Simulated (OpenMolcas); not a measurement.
# Re²⁺ among point charges: CASSCF and CASPT2 levels and susceptibility, part 2 of 2

Aim: the splitting of the states of Re²⁺ in the field of 5 point charges, its lowest levels with spin-orbit coupling and its magnetic susceptibility.

OpenMolcas 26.06; ANO-RCC-VDZP, DKH2, active space 5 electrons in 5 orbitals (5d), orbitals: per spin and parity. Surroundings: 5 point charges of -1.5 e arranged as a trigonal bipyramid (D3h), 2.13 Å from the ion, with the axial distance 2.045 Å. Earlier steps stand in the parts before.

**7. CASPT2: IPEA 0.25, imaginary shift 0.1 (closed shells correlated: 4f 5s 5p)**

Contents of a.inp:

```
>>> COPY JOB001 $Project.JobIph
&CASPT2
Multistate=1 1
Frozen=23
IPEA=0.25
Imaginary=0.1
MaxIter=60
WThr=0.0 0.3 0.05
PrWF=0.5
NoMix
>>> COPY JOB002 $Project.JobIph
&CASPT2
Multistate=24 1 2 3 4 5 6 7 8 9 10 11 12 13 14 15 16 17 18 19 20 21 22
23 24
NoMult
Frozen=23
IPEA=0.25
Imaginary=0.1
MaxIter=60
WThr=0.0 0.3 0.05
PrWF=0.5
NoMix
>>> COPY JOB003 $Project.JobIph
&CASPT2
Multistate=75 1 2 3 4 5 6 7 8 9 10 11 12 13 14 15 16 17 18 19 20 21 22
23 24 25 26 27 28 29 30 31 32 33 34 35 36 37 38 39 40 41 42 43 44 45 46
47 48 49 50 51 52 53 54 55 56 57 58 59 60 61 62 63 64 65 66 67 68 69 70
71 72 73 74 75
NoMult
Frozen=23
IPEA=0.25
Imaginary=0.1
MaxIter=60
WThr=0.0 0.3 0.05
PrWF=0.5
NoMix
```

What it wrote:

```text
Orbital specifications:
      -----------------------

      Symmetry species                           1
                                                 a
      Frozen orbitals                           23
      Inactive orbitals                         11
      Active orbitals                            5
      Secondary orbitals                        29
      Deleted orbitals                           0
      Number of basis functions                 68
Type of calculation                        SS-CASPT2
      Fock operator                              state-specific
      IPEA shift                                 0.25
      Real shift                                 0.00
      Imaginary shift                            0.10
      The input orbitals will be transformed to quasi-canonical
Reference energy:      -16679.6401153728
      E2 (Non-variational):      -0.7930249249
      Shift correction:          -0.0001847789
      E2 (Variational):          -0.7932097038
      Total energy:          -16680.4333250766
      Residual norm:              0.0000003931
      Reference weight:           0.91793
      Contributions to the CASPT2 correlation energy
      Active & Virtual Only:         -0.0353906156
      One Inactive Excited:          -0.1709493721
      Two Inactive Excited:          -0.5866849372
::    CASPT2 Root  1     Total energy: -16680.43332508
Orbital specifications:
      -----------------------

      Symmetry species                           1
                                                 a
      Frozen orbitals                           23
      Inactive orbitals                         11
      Active orbitals                            5
      Secondary orbitals                        29
      Deleted orbitals                           0
      Number of basis functions                 68
Type of calculation                        SS-CASPT2
      Fock operator                              state-specific
      IPEA shift                                 0.25
      Real shift                                 0.00
      Imaginary shift                            0.10
      The input orbitals will be transformed to quasi-canonical
Reference energy:      -16679.5751937515
      E2 (Non-variational):      -0.7949199982
      Shift correction:          -0.0001873390
      E2 (Variational):          -0.7951073372
      Total energy:          -16680.3703010887
      Residual norm:              0.0000001543
      Reference weight:           0.91735
      Contributions to the CASPT2 correlation energy
      Active & Virtual Only:         -0.0413733978
      One Inactive Excited:          -0.1669871210
      Two Inactive Excited:          -0.5865594793
Reference energy:      -16679.5751937496
      E2 (Non-variational):      -0.7949142508
      Shift correction:          -0.0001874847
      E2 (Variational):          -0.7951017354
      Total energy:          -16680.3702954850
      Residual norm:              0.0000001585
      Reference weight:           0.91735
      Contributions to the CASPT2 correlation energy
      Active & Virtual Only:         -0.0413720032
      One Inactive Excited:          -0.1669828613
      Two Inactive Excited:          -0.5865593863
::    CASPT2 Root  1     Total energy: -16680.37030109
::    CASPT2 Root  2     Total energy: -16680.37029548
::    CASPT2 Root  3     Total energy: -16680.36852636
::    CASPT2 Root  4     Total energy: -16680.36833422
::    CASPT2 Root  5     Total energy: -16680.35063794
::    CASPT2 Root  6     Total energy: -16680.33997122
::    CASPT2 Root  7     Total energy: -16680.34003551
::    CASPT2 Root  8     Total energy: -16680.34002680
::    CASPT2 Root  9     Total energy: -16680.33811752
::    CASPT2 Root 10     Total energy: -16680.33339138
::    CASPT2 Root 11     Total energy: -16680.33314193
::    CASPT2 Root 12     Total energy: -16680.32757523
::    CASPT2 Root 13     Total energy: -16680.32746546
::    CASPT2 Root 14     Total energy: -16680.32366721
::    CASPT2 Root 15     Total energy: -16680.30632705
::    CASPT2 Root 16     Total energy: -16680.30631057
::    CASPT2 Root 17     Total energy: -16680.30503971
::    CASPT2 Root 18     Total energy: -16680.28633817
::    CASPT2 Root 19     Total energy: -16680.28510277
::    CASPT2 Root 20     Total energy: -16680.28412023
::    CASPT2 Root 21     Total energy: -16680.27394555
::    CASPT2 Root 22     Total energy: -16680.27396330
::    CASPT2 Root 23     Total energy: -16680.27260193
::    CASPT2 Root 24     Total energy: -16680.27287083
Orbital specifications:
      -----------------------

      Symmetry species                           1
                                                 a
      Frozen orbitals                           23
      Inactive orbitals                         11
      Active orbitals                            5
      Secondary orbitals                        29
      Deleted orbitals                           0
      Number of basis functions                 68
Type of calculation                        SS-CASPT2
      Fock operator                              state-specific
      IPEA shift                                 0.25
      Real shift                                 0.00
      Imaginary shift                            0.10
      The input orbitals will be transformed to quasi-canonical
Reference energy:      -16679.5265244942
      E2 (Non-variational):      -0.7953495222
      Shift correction:          -0.0001803464
      E2 (Variational):          -0.7955298685
      Total energy:          -16680.3220543628
      Residual norm:              0.0000002141
      Reference weight:           0.91735
      Contributions to the CASPT2 correlation energy
      Active & Virtual Only:         -0.0420577591
      One Inactive Excited:          -0.1683337517
      Two Inactive Excited:          -0.5849580115
Reference energy:      -16679.5265244942
      E2 (Non-variational):      -0.7953405941
      Shift correction:          -0.0001801003
      E2 (Variational):          -0.7955206944
      Total energy:          -16680.3220451886
      Residual norm:              0.0000002130
      Reference weight:           0.91736
      Contributions to the CASPT2 correlation energy
      Active & Virtual Only:         -0.0420525896
      One Inactive Excited:          -0.1683298505
      Two Inactive Excited:          -0.5849581540
::    CASPT2 Root  1     Total energy: -16680.32205436
::    CASPT2 Root  2     Total energy: -16680.32204519
::    CASPT2 Root  3     Total energy: -16680.32025136
::    CASPT2 Root  4     Total energy: -16680.32030347
::    CASPT2 Root  5     Total energy: -16680.32088372
::    CASPT2 Root  6     Total energy: -16680.32432448
::    CASPT2 Root  7     Total energy: -16680.32433288
::    CASPT2 Root  8     Total energy: -16680.31783497
::    CASPT2 Root  9     Total energy: -16680.31616856
::    CASPT2 Root 10     Total energy: -16680.31609709
::    CASPT2 Root 11     Total energy: -16680.31517417
::    CASPT2 Root 12     Total energy: -16680.31514195
::    CASPT2 Root 13     Total energy: -16680.32149527
::    CASPT2 Root 14     Total energy: -16680.31428003
::    CASPT2 Root 15     Total energy: -16680.31431283
::    CASPT2 Root 16     Total energy: -16680.30945601
::    CASPT2 Root 17     Total energy: -16680.30118953
::    CASPT2 Root 18     Total energy: -16680.29977920
::    CASPT2 Root 19     Total energy: -16680.29941860
::    CASPT2 Root 20     Total energy: -16680.29313644
::    CASPT2 Root 21     Total energy: -16680.29274432
::    CASPT2 Root 22     Total energy: -16680.28712494
::    CASPT2 Root 23     Total energy: -16680.28795005
::    CASPT2 Root 24     Total energy: -16680.28787775
::    CASPT2 Root 25     Total energy: -16680.28567723
::    CASPT2 Root 26     Total energy: -16680.28239434
::    CASPT2 Root 27     Total energy: -16680.27576197
::    CASPT2 Root 28     Total energy: -16680.27583562
::    CASPT2 Root 29     Total energy: -16680.27593923
::    CASPT2 Root 30     Total energy: -16680.27507978
```

This run took 32 s in all on 1 thread of Arm Neoverse V2, shared host.

SS-CASPT2: lowest energy less the reference's lowest, -0.7932 hartree; reference weights 0.892 to 0.918.

States without spin-orbit coupling:

| state | degeneracy | E (cm-1) | free-ion L (%) |
| --- | --- | --- | --- |
| 6A1 | 1 | 0 | S (100) |
| 4E | 2 | 13833 | G (66) |
| 4E | 2 | 14243 | D (52) |
| 4A1 | 1 | 18148 | G (99) |
| 4E | 2 | 20476 | G (63) |
| 4A2 | 1 | 20489 | G (100) |
| 4A1 | 1 | 20896 | G (100) |
| 4E | 2 | 21960 | G (99) |
| 4E | 2 | 23221 | D (58) |
| 2E | 2 | 23922 | F (41) |
| 4A2 | 1 | 24067 | P (98) |
| 2E | 2 | 24422 | I (62) |
| 2A1 | 1 | 24544 | D (70) |
| 2A1 | 1 | 24678 | I (58) |
| 2E | 2 | 24811 | I (62) |
| 2A2 | 1 | 25347 | I (56) |
| 2E | 2 | 25721 | G (60) |
| 2E | 2 | 25935 | I (51) |
| 2E | 2 | 26124 | F (33) |
| 2A2 | 1 | 27186 | F (83) |
| 4E | 2 | 27875 | P (40) |
| 4A1 | 1 | 28155 | D (99) |
| 2A1 | 1 | 29000 | I (86) |
| doublet | 2 | 29350 | I (77) |

With spin-orbit coupling:

```csv
E (cm-1),Degeneracy,2S+1,g
0,2,6,0.00 0.00 9.77
140,2,6,0.00 0.00 5.86
240,2,6,1.96 5.89 5.89
11710,2,4,0.54 0.54 6.31
12010,2,4,0.00 0.00 3.70
13000,2,4,0.62 0.62 9.42
13870,2,4,0.16 1.81 1.81
14730,2,4,0.00 0.00 2.14
14950,2,4,2.12 2.12 3.12
15170,2,4,0.03 0.03 7.17
16540,2,4,0.36 0.36 1.42
18220,2,4,1.65 3.52 3.52
18500,2,4,0.00 0.00 5.59
19370,2,4,0.00 0.00 1.07
19850,2,4,0.36 0.36 3.44
20030,2,4,0.00 0.00 10.44
20260,2,4,0.54 0.54 5.37
20560,2,4,0.25 0.25 8.60
20590,2,4,0.32 0.32 7.18
20640,2,4,1.94 1.94 2.89
20760,2,4,0.00 0.00 2.12
20930,2,4,0.85 0.85 1.28
20990,2,4,2.24 2.24 3.60
21710,2,4,2.46 2.46 6.74
```

Powder χT (cm³ K/mol): 3.01 at 2 K, 3.04 at 5 K, 3.10 at 10 K, 3.22 at 20 K, 3.54 at 50 K, 3.86 at 100 K, 4.01 at 150 K, 4.08 at 200 K, 4.12 at 250 K, 4.14 at 300 K.

**8. The methods side by side**

A. CASSCF
B. SS-CASPT2, IPEA 0.25, imaginary shift 0.1 (closed shells correlated: 4f 5s 5p)

| method | ground state | first gap with spin-orbit (cm-1) | χT at 300 K |
| --- | --- | --- | --- |
| A | 6A1 | 146.3 | 4.17 |
| B | 6A1 | 143.3 | 4.14 |

**9. What came out**

What follows sums up all 2 parts.

| quantity | value |
| --- | --- |
| method | SS-CASPT2, IPEA 0.25, imaginary shift 0.1 (closed shells correlated: 4f 5s 5p) |
| spin-free ground state | 6A1, 1-fold in its orbital part |
| lowest level | 2-fold, g = 0.00, 0.00, 9.77 |
| next level | 143.3 cm⁻¹ |
| χT at 300 K | 4.14 cm³ K/mol |
| effective moment at 300 K | 5.76 μB |

Cost by method:

| method | time of its own steps | time with the reference |
| --- | --- | --- |
| A. CASSCF | 29 s | 29 s |
| B. SS-CASPT2, IPEA 0.25, imaginary shift 0.1, +4f 5s 5p | 32 s | 61 s |

Times are of one thread on a shared host.

**Reading.** An active space of the d shell alone favours high spin; real ions in strong fields can be low spin. CASPT2 does not keep the components of a term degenerate, and the means are used. The field of point charges can differ much from that of real complexes. With metal d orbitals alone active, the gaps between spin states are rough; where two lie within a few thousand cm-1, their order is open. This is an electrostatic model: the charges have no orbitals.
